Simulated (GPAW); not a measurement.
Runs of GPAW 26.7.0 on CdF2. Symmetry: Fm-3m, No. 225, cubic system. Conventional cell: a = 5.388 Å, b = 5.388 Å, c = 5.388 Å, α = 90.00°, β = 90.00°, γ = 90.00°. Around Cd (site symmetry m-3m) lie 8 F at 2.33 Å. Around F (site symmetry -43m) lie 4 Cd at 2.33 Å. 

| cell | target pressure | gap on the mesh (eV) | pressure (GPa) |
| --- | --- | --- | --- |
| relaxed | - | 3.00 | 0.1 |
| relaxed to 20 GPa | 20 GPa | 3.43 | 20.0 |
| relaxed to 5 GPa | 5 GPa | (b) | 5.0 |
| relaxed to 2 GPa | 2 GPa | 3.06 | 2.2 |
| relaxed to 10 GPa | 10 GPa | (a) | 9.8 |

Alike in all rows: task relaxation of cell and atoms; level PBEsol; potentials or basis PAW data sets generated in the run's folder for this functional, pw; no spin polarisation; k mesh 9 × 9 × 9; cutoff (eV) 800; smearing fermi-dirac 0.05 eV.

Fill in the values left out.

(a) 3.24; (b) 3.13.

Caveats: the real-space grid changes only in steps as the cell moves; an odd mesh through Γ misses points on the zone boundary, where band edges often lie.

A k mesh can miss the band edges, and the runs leave out spin-orbit coupling on Cd.

Runs at the PBE level aren't shown here.

Timing: 5 timed runs behind this (PBEsol cell relaxation; inputs of 3 atoms) took 72 s to 2 min of wall time each (median 96 s), on one thread of Arm Neoverse V2. The hosts were shared, so the times are rough.
